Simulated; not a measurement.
**KCl: single points about a listed cell**

A set of self-consistent runs on KCl under further strains and shifts, swapped elements, distortions that keep the symmetry, to map its energy surface near the listed cell.

Method: DFT PBE, scalar-relativistic, plane waves, PAW.

1 further run of the same task is left out (set aside as unsound or not needed).

### 1 The structure to begin with

The structure is cubic, space group Fm-3m (No. 225). The conventional cell has a = 6.312 Å, b = 6.312 Å, c = 6.312 Å, α = 90.00°, β = 90.00°, γ = 90.00°. Around K (site symmetry m-3m) lie 6 Cl at 3.16 Å. Cl (site symmetry m-3m) has 6 K at 3.16 Å as nearest neighbours.

Coordinates:

```
CELL_PARAMETERS angstrom
0.00000 3.15610 3.15610
3.15610 0.00000 3.15610
3.15610 3.15610 0.00000
ATOMIC_POSITIONS crystal
K 0.00000 0.00000 0.00000
Cl 0.50000 0.50000 0.50000
```

The structure comes from the Crystallography Open Database.

### 2 A change within a subgroup

The change: strain xx, yy, zz, yz, xz, xy = -0.5, -3.5, -0.5, +0.0, -1.0, +0.0 %; atoms moved by 0.06 Å root mean square, at most 0.06 Å.

Contents of input.yaml:

```yaml
crystal:
  lattice:
    - [-0.032886562, 3.045573378, 3.140256378]
    - [3.107369816, 0.0, 3.107369816]
    - [3.140256378, 3.045573378, -0.032886562]
  atoms:
    - { symbol: K, position: [0.0134426688, 0.0, -0.0134426688] }
    - { symbol: Cl, position: [0.4865573312, 0.5, 0.5134426688] }
basis:
  ecutwfc: 420
kpoints:
  mp_grid: { grid: [6, 6, 6] }
hamiltonian:
  xc: pbe
scf:
  occupations: { method: gaussian, width: 0.02 }
output:
  forces: true
  stress: true
  eigenvalues: true
  populations: true
```

On the command line:

```
$ dft run input.yaml --threads 1 --pin off --max-ram 1331MiB --backend cpu --events-out ev --progress --plain --runs-dir out
```

The log of the run (excerpt; [...] marks lines left out):

```text
Warning: RAYON_NUM_THREADS=1 ignored (pool sized by the plan → 1); use --threads N
[...]
Pseudopotentials: kind: paw
Pseudopotential: K, paw, valence charge 9, recommended cutoff 420 eV (normal), K.paw
Pseudopotential: Cl, paw, valence charge 7, recommended cutoff 420 eV (normal), Cl.paw
Functional definition: PBE
[...]
Crystal: 2 atoms, lattice volume = 60.059 Å³
Basis set: ecut = 420 eV, 1199 PW (Γ), exchange–correlation on 60×60×60 points (8 copies of the dense FFT grid, shifted against one another)
Bands: 12, of which v1, the nominal top of the filled ones, is band 8 counted from 1 (7 counted from 0)
Symmetry: 4 space group operations
Space group: Imm2 (ITA 44), of the structure as read, at distance tolerance 3.9e-5 Å
k-points: 46 of 216 (time reversal used)
[...]
SCF iter   1: F=—  HF=-2621.188623 eV  |F-HF|=—  |Δ(HF+E_count)|=         —  Δρ=2.25e-4  dr2=1.64e-5  ethr=1.77e-3  ⟨swp⟩=6.5  Hψ=3696  notcnv=0
[...]
SCF iter   7: F=-2621.188440 eV  HF=-2621.188440 eV  |F-HF|=4.02e-9  |Δ(HF+E_count)|=   4.04e-8  Δρ=2.60e-6  dr2=5.01e-9  ethr=6.25e-10  ⟨swp⟩=4.0  Hψ=1610  notcnv=0
[...]
SCF converged after 7 iterations
Free energy (F): -2621.188440 eV
[...]
E sigma→0 (E₀):  -2621.188440 eV
Fermi energy:    3.766259 eV
[...]
--- Forces (eV/Å), atoms counted from 1 ---
  atom   1  K      0.11459598     0.00000000    -0.11459598
  atom   2  Cl    -0.11460220    -0.00000000     0.11460220
[...]
--- Stress (GPa, compression-positive) ---
        1.287612      -0.000000       0.168595
       -0.000000       2.537436       0.000000
        0.168595       0.000000       1.287612
  P = ⅓ Tr σ = 1.7042 GPa (17.042 kbar)
--- Band table (eV; the first three rows and the last of 46) ---
  k-point 0: bands = ["-25.9944", "-11.0612", "-9.4585", "-9.4578", "-9.4529", "1.0729", "1.1089", "1.1159", "6.4167", "9.3682", "9.5046", "9.6355"]
[...]
--- Löwdin populations: 2 sites ---
  site symbol       q [e]
     0      K      8.2337
     1     Cl      7.7103
  spilling = 0.003502 (of n_electrons = 16.000000)
```

Run time: 8.4 s. Hardware: 1 thread of an x86-64 CPU, shared host; peak memory 0.34 GiB.

By site:

```tsv
atom	Löwdin electrons
K1	8.23
Cl2	7.71
```

Sizes of the forces (eV/Å): K1 0.16, Cl2 0.16.

### 3 A distortion that keeps the symmetry

The change: strain xx, yy, zz, yz, xz, xy = +0.6, +0.6, +0.6, +0.0, +0.0, +0.0 %.

Contents of input.yaml:

```yaml
crystal:
  lattice:
    - [0.0, 3.173490111, 3.173490111]
    - [3.173490111, 0.0, 3.173490111]
    - [3.173490111, 3.173490111, 0.0]
  atoms:
    - { symbol: K, position: [0.0, 0.0, 0.0] }
    - { symbol: Cl, position: [0.5, 0.5, 0.5] }
basis:
  ecutwfc: 420
kpoints:
  mp_grid: { grid: [6, 6, 6] }
hamiltonian:
  xc: pbe
scf:
  occupations: { method: gaussian, width: 0.02 }
output:
  forces: true
  stress: true
  eigenvalues: true
  populations: true
```

On the command line:

```
$ dft run input.yaml --threads 1 --pin off --max-ram 1331MiB --backend cpu --events-out ev --progress --plain --runs-dir out
```

The log of the run (excerpt; [...] marks lines left out):

```text
Warning: RAYON_NUM_THREADS=1 ignored (pool sized by the plan → 1); use --threads N
[...]
Pseudopotentials: kind: paw
Pseudopotential: K, paw, valence charge 9, recommended cutoff 420 eV (normal), K.paw
Pseudopotential: Cl, paw, valence charge 7, recommended cutoff 420 eV (normal), Cl.paw
Functional definition: PBE
[...]
Crystal: 2 atoms, lattice volume = 63.921 Å³
Basis set: ecut = 420 eV, 1243 PW (Γ), exchange–correlation on 60×60×60 points (8 copies of the dense FFT grid, shifted against one another)
Bands: 12, of which v1, the nominal top of the filled ones, is band 8 counted from 1 (7 counted from 0)
Symmetry: 48 space group operations
Space group: Fm-3m (ITA 225), of the structure as read, at distance tolerance 4.0e-5 Å
k-points: 16 of 216
[...]
SCF iter   1: F=—  HF=-2621.225448 eV  |F-HF|=—  |Δ(HF+E_count)|=         —  Δρ=2.42e-4  dr2=2.76e-5  ethr=1.77e-3  ⟨swp⟩=6.1  Hψ=1224  notcnv=0
[...]
SCF iter   6: F=-2621.225215 eV  HF=-2621.225215 eV  |F-HF|=1.55e-10  |Δ(HF+E_count)|=   3.02e-8  Δρ=5.67e-7  dr2=2.46e-10  ethr=6.25e-10  ⟨swp⟩=2.0  Hψ=632  notcnv=0
[...]
SCF converged after 6 iterations
Free energy (F): -2621.225215 eV
[...]
E sigma→0 (E₀):  -2621.225215 eV
Fermi energy:    3.235983 eV
[...]
--- Forces (eV/Å), atoms counted from 1 ---
  atom   1  K     -0.00000000     0.00000000    -0.00000000
  atom   2  Cl     0.00000000     0.00000000     0.00000000
[...]
--- Stress (GPa, compression-positive) ---
        0.276102       0.000000      -0.000000
       -0.000000       0.276102      -0.000000
        0.000000      -0.000000       0.276102
  P = ⅓ Tr σ = 0.2761 GPa (2.761 kbar)
--- Band table (eV; the first three rows and the last of 16) ---
  k-point 0: bands = ["-26.5698", "-11.4037", "-10.0305", "-10.0305", "-10.0305", "0.6852", "0.6852", "0.6852", "5.7867", "9.0332", "9.0332", "9.0332"]
[...]
--- Löwdin populations: 2 sites ---
  site symbol       q [e]
     0      K      8.2321
     1     Cl      7.7140
  spilling = 0.003368 (of n_electrons = 16.000000)
```

Run time: 2.7 s. Hardware: 1 thread of an x86-64 CPU, shared host; peak memory 0.31 GiB.

Per atom:

```tsv
atom	Löwdin electrons
K1	8.23
Cl2	7.71
```

### 4 One element swapped, cell strained: K → Na, first probe

The change: Na takes all sites of K, and lengths are scaled by 0.927 as a first guess of the size; strain xx, yy, zz, yz, xz, xy = +4.0, +4.0, +4.0, +0.0, +0.0, +0.0 %.

Contents of input.yaml:

```yaml
crystal:
  lattice:
    - [0.0, 3.0439591519, 3.0439591519]
    - [3.0439591519, 0.0, 3.0439591519]
    - [3.0439591519, 3.0439591519, 0.0]
  atoms:
    - { symbol: Na, position: [0.0, 0.0, 0.0] }
    - { symbol: Cl, position: [0.5, 0.5, 0.5] }
basis:
  ecutwfc: 420
kpoints:
  mp_grid: { grid: [6, 6, 6] }
hamiltonian:
  xc: pbe
scf:
  occupations: { method: gaussian, width: 0.1 }
output:
  forces: true
  stress: true
  eigenvalues: true
```

On the command line:

```
$ dft run input.yaml --threads 1 --pin off --max-ram 1331MiB --backend cpu --events-out ev --progress --plain --runs-dir out
```

The log of the run (excerpt; [...] marks lines left out):

```text
Warning: RAYON_NUM_THREADS=1 ignored (pool sized by the plan → 1); use --threads N
[...]
Pseudopotentials: kind: paw
Pseudopotential: Na, paw, valence charge 9, recommended cutoff 420 eV (normal), Na.paw
Pseudopotential: Cl, paw, valence charge 7, recommended cutoff 420 eV (normal), Cl.paw
Functional definition: PBE
[...]
Crystal: 2 atoms, lattice volume = 56.409 Å³
Basis set: ecut = 420 eV, 1067 PW (Γ), exchange–correlation on 60×60×60 points (8 copies of the dense FFT grid, shifted against one another)
Bands: 12, of which v1, the nominal top of the filled ones, is band 8 counted from 1 (7 counted from 0)
Symmetry: 48 space group operations
Space group: Fm-3m (ITA 225), of the structure as read, at distance tolerance 3.8e-5 Å
k-points: 16 of 216
[...]
SCF iter   1: F=—  HF=-2569.440712 eV  |F-HF|=—  |Δ(HF+E_count)|=         —  Δρ=4.93e-4  dr2=2.11e-4  ethr=1.77e-3  ⟨swp⟩=5.0  Hψ=1094  notcnv=0
[...]
SCF iter   6: F=-2569.440434 eV  HF=-2569.440434 eV  |F-HF|=4.87e-11  |Δ(HF+E_count)|=   1.10e-8  Δρ=1.15e-6  dr2=1.02e-9  ethr=4.76e-11  ⟨swp⟩=1.2  Hψ=580  notcnv=0
[...]
SCF converged after 6 iterations
Free energy (F): -2569.440434 eV
[...]
E sigma→0 (E₀):  -2569.440434 eV
Fermi energy:    1.782024 eV
[...]
--- Forces (eV/Å), atoms counted from 1 ---
  atom   1  Na    -0.00000000     0.00000000    -0.00000000
  atom   2  Cl     0.00000000     0.00000000     0.00000000
[...]
--- Stress (GPa, compression-positive) ---
       -2.985989      -0.000000      -0.000000
       -0.000000      -2.985989       0.000000
       -0.000000      -0.000000      -2.985989
  P = ⅓ Tr σ = -2.9860 GPa (-29.860 kbar)
--- Band table (eV; the first three rows and the last of 16) ---
  k-point 0: bands = ["-49.8395", "-21.7457", "-21.7457", "-21.7457", "-12.6390", "-0.3928", "-0.3928", "-0.3928", "3.9543", "10.3435", "10.3435", "10.3435"]
[...]
```

Wall time 1.8 s (1 thread of an x86-64 CPU, shared host); peak memory 0.3 GiB.

### 5 One element swapped, cell strained: K → Na

input.yaml, as its differences from that of step 4:

```diff
@@ -15,3 +15,3 @@
 scf:
-  occupations: { method: gaussian, width: 0.1 }
+  occupations: { method: gaussian, width: 0.02 }
 output:
```

On the command line:

```
$ dft run input.yaml --threads 1 --pin off --max-ram 1331MiB --backend cpu --events-out ev --progress --plain --runs-dir out
```

The log of the run (excerpt; [...] marks lines left out):

```text
Warning: RAYON_NUM_THREADS=1 ignored (pool sized by the plan → 1); use --threads N
[...]
Pseudopotentials: kind: paw
Pseudopotential: Na, paw, valence charge 9, recommended cutoff 420 eV (normal), Na.paw
Pseudopotential: Cl, paw, valence charge 7, recommended cutoff 420 eV (normal), Cl.paw
Functional definition: PBE
[...]
Crystal: 2 atoms, lattice volume = 56.409 Å³
Basis set: ecut = 420 eV, 1067 PW (Γ), exchange–correlation on 60×60×60 points (8 copies of the dense FFT grid, shifted against one another)
Bands: 12, of which v1, the nominal top of the filled ones, is band 8 counted from 1 (7 counted from 0)
Symmetry: 48 space group operations
Space group: Fm-3m (ITA 225), of the structure as read, at distance tolerance 3.8e-5 Å
k-points: 16 of 216
[...]
SCF iter   1: F=—  HF=-2569.440706 eV  |F-HF|=—  |Δ(HF+E_count)|=         —  Δρ=4.94e-4  dr2=2.12e-4  ethr=1.77e-3  ⟨swp⟩=6.0  Hψ=1117  notcnv=0
[...]
SCF iter   6: F=-2569.440434 eV  HF=-2569.440434 eV  |F-HF|=9.28e-11  |Δ(HF+E_count)|=   1.08e-8  Δρ=1.17e-6  dr2=1.09e-9  ethr=4.86e-11  ⟨swp⟩=1.1  Hψ=580  notcnv=0
[...]
SCF converged after 6 iterations
Free energy (F): -2569.440434 eV
[...]
E sigma→0 (E₀):  -2569.440434 eV
Fermi energy:    1.780814 eV
[...]
--- Forces (eV/Å), atoms counted from 1 ---
  atom   1  Na    -0.00000000    -0.00000000    -0.00000000
  atom   2  Cl     0.00000000     0.00000000    -0.00000000
[...]
--- Stress (GPa, compression-positive) ---
       -2.985989      -0.000000       0.000000
        0.000000      -2.985989      -0.000000
        0.000000       0.000000      -2.985989
  P = ⅓ Tr σ = -2.9860 GPa (-29.860 kbar)
--- Band table (eV; the first three rows and the last of 16) ---
  k-point 0: bands = ["-49.8395", "-21.7457", "-21.7457", "-21.7457", "-12.6390", "-0.3928", "-0.3928", "-0.3928", "3.9543", "10.3435", "10.3435", "10.3435"]
[...]
```

Wall time 2 s (1 thread of an x86-64 CPU, shared host); peak memory 0.3 GiB.

### 6 A distortion that keeps the symmetry

The change: strain xx, yy, zz, yz, xz, xy = +4.6, +4.6, +4.6, +0.0, +0.0, +0.0 %.

Contents of input.yaml:

```yaml
crystal:
  lattice:
    - [0.0, 3.299797233, 3.299797233]
    - [3.299797233, 0.0, 3.299797233]
    - [3.299797233, 3.299797233, 0.0]
  atoms:
    - { symbol: K, position: [0.0, 0.0, 0.0] }
    - { symbol: Cl, position: [0.5, 0.5, 0.5] }
basis:
  ecutwfc: 420
kpoints:
  mp_grid: { grid: [6, 6, 6] }
hamiltonian:
  xc: pbe
scf:
  occupations: { method: gaussian, width: 0.02 }
output:
  forces: true
  stress: true
  eigenvalues: true
```

On the command line:

```
$ dft run input.yaml --threads 1 --pin off --max-ram 1331MiB --backend cpu --events-out ev --progress --plain --runs-dir out
```

The log of the run (excerpt; [...] marks lines left out):

```text
Warning: RAYON_NUM_THREADS=1 ignored (pool sized by the plan → 1); use --threads N
[...]
Pseudopotentials: kind: paw
Pseudopotential: K, paw, valence charge 9, recommended cutoff 420 eV (normal), K.paw
Pseudopotential: Cl, paw, valence charge 7, recommended cutoff 420 eV (normal), Cl.paw
Functional definition: PBE
[...]
Crystal: 2 atoms, lattice volume = 71.861 Å³
Basis set: ecut = 420 eV, 1411 PW (Γ), exchange–correlation on 64×64×64 points (8 copies of the dense FFT grid, shifted against one another)
Bands: 12, of which v1, the nominal top of the filled ones, is band 8 counted from 1 (7 counted from 0)
Symmetry: 48 space group operations
Space group: Fm-3m (ITA 225), of the structure as read, at distance tolerance 4.2e-5 Å
k-points: 16 of 216
[...]
SCF iter   1: F=—  HF=-2621.195812 eV  |F-HF|=—  |Δ(HF+E_count)|=         —  Δρ=1.84e-4  dr2=1.75e-5  ethr=1.77e-3  ⟨swp⟩=6.8  Hψ=1252  notcnv=0
[...]
SCF iter   6: F=-2621.195640 eV  HF=-2621.195640 eV  |F-HF|=5.70e-10  |Δ(HF+E_count)|=   1.65e-8  Δρ=8.00e-7  dr2=7.29e-10  ethr=3.91e-10  ⟨swp⟩=2.0  Hψ=684  notcnv=0
[...]
SCF converged after 6 iterations
Free energy (F): -2621.195640 eV
[...]
E sigma→0 (E₀):  -2621.195640 eV
Fermi energy:    2.354661 eV
[...]
--- Forces (eV/Å), atoms counted from 1 ---
  atom   1  K     -0.00000000    -0.00000000    -0.00000000
  atom   2  Cl     0.00000000    -0.00000000    -0.00000000
[...]
--- Stress (GPa, compression-positive) ---
       -1.286103       0.000000       0.000000
        0.000000      -1.286103       0.000000
       -0.000000      -0.000000      -1.286103
  P = ⅓ Tr σ = -1.2861 GPa (-12.861 kbar)
--- Band table (eV; the first three rows and the last of 16) ---
  k-point 0: bands = ["-27.5752", "-11.9887", "-11.0328", "-11.0328", "-11.0328", "-0.0113", "-0.0113", "-0.0113", "4.7205", "8.2347", "8.2347", "8.2347"]
[...]
```

Wall time 2.4 s (1 thread of an x86-64 CPU, shared host); peak memory 0.32 GiB.

[end of part 1 of 2]
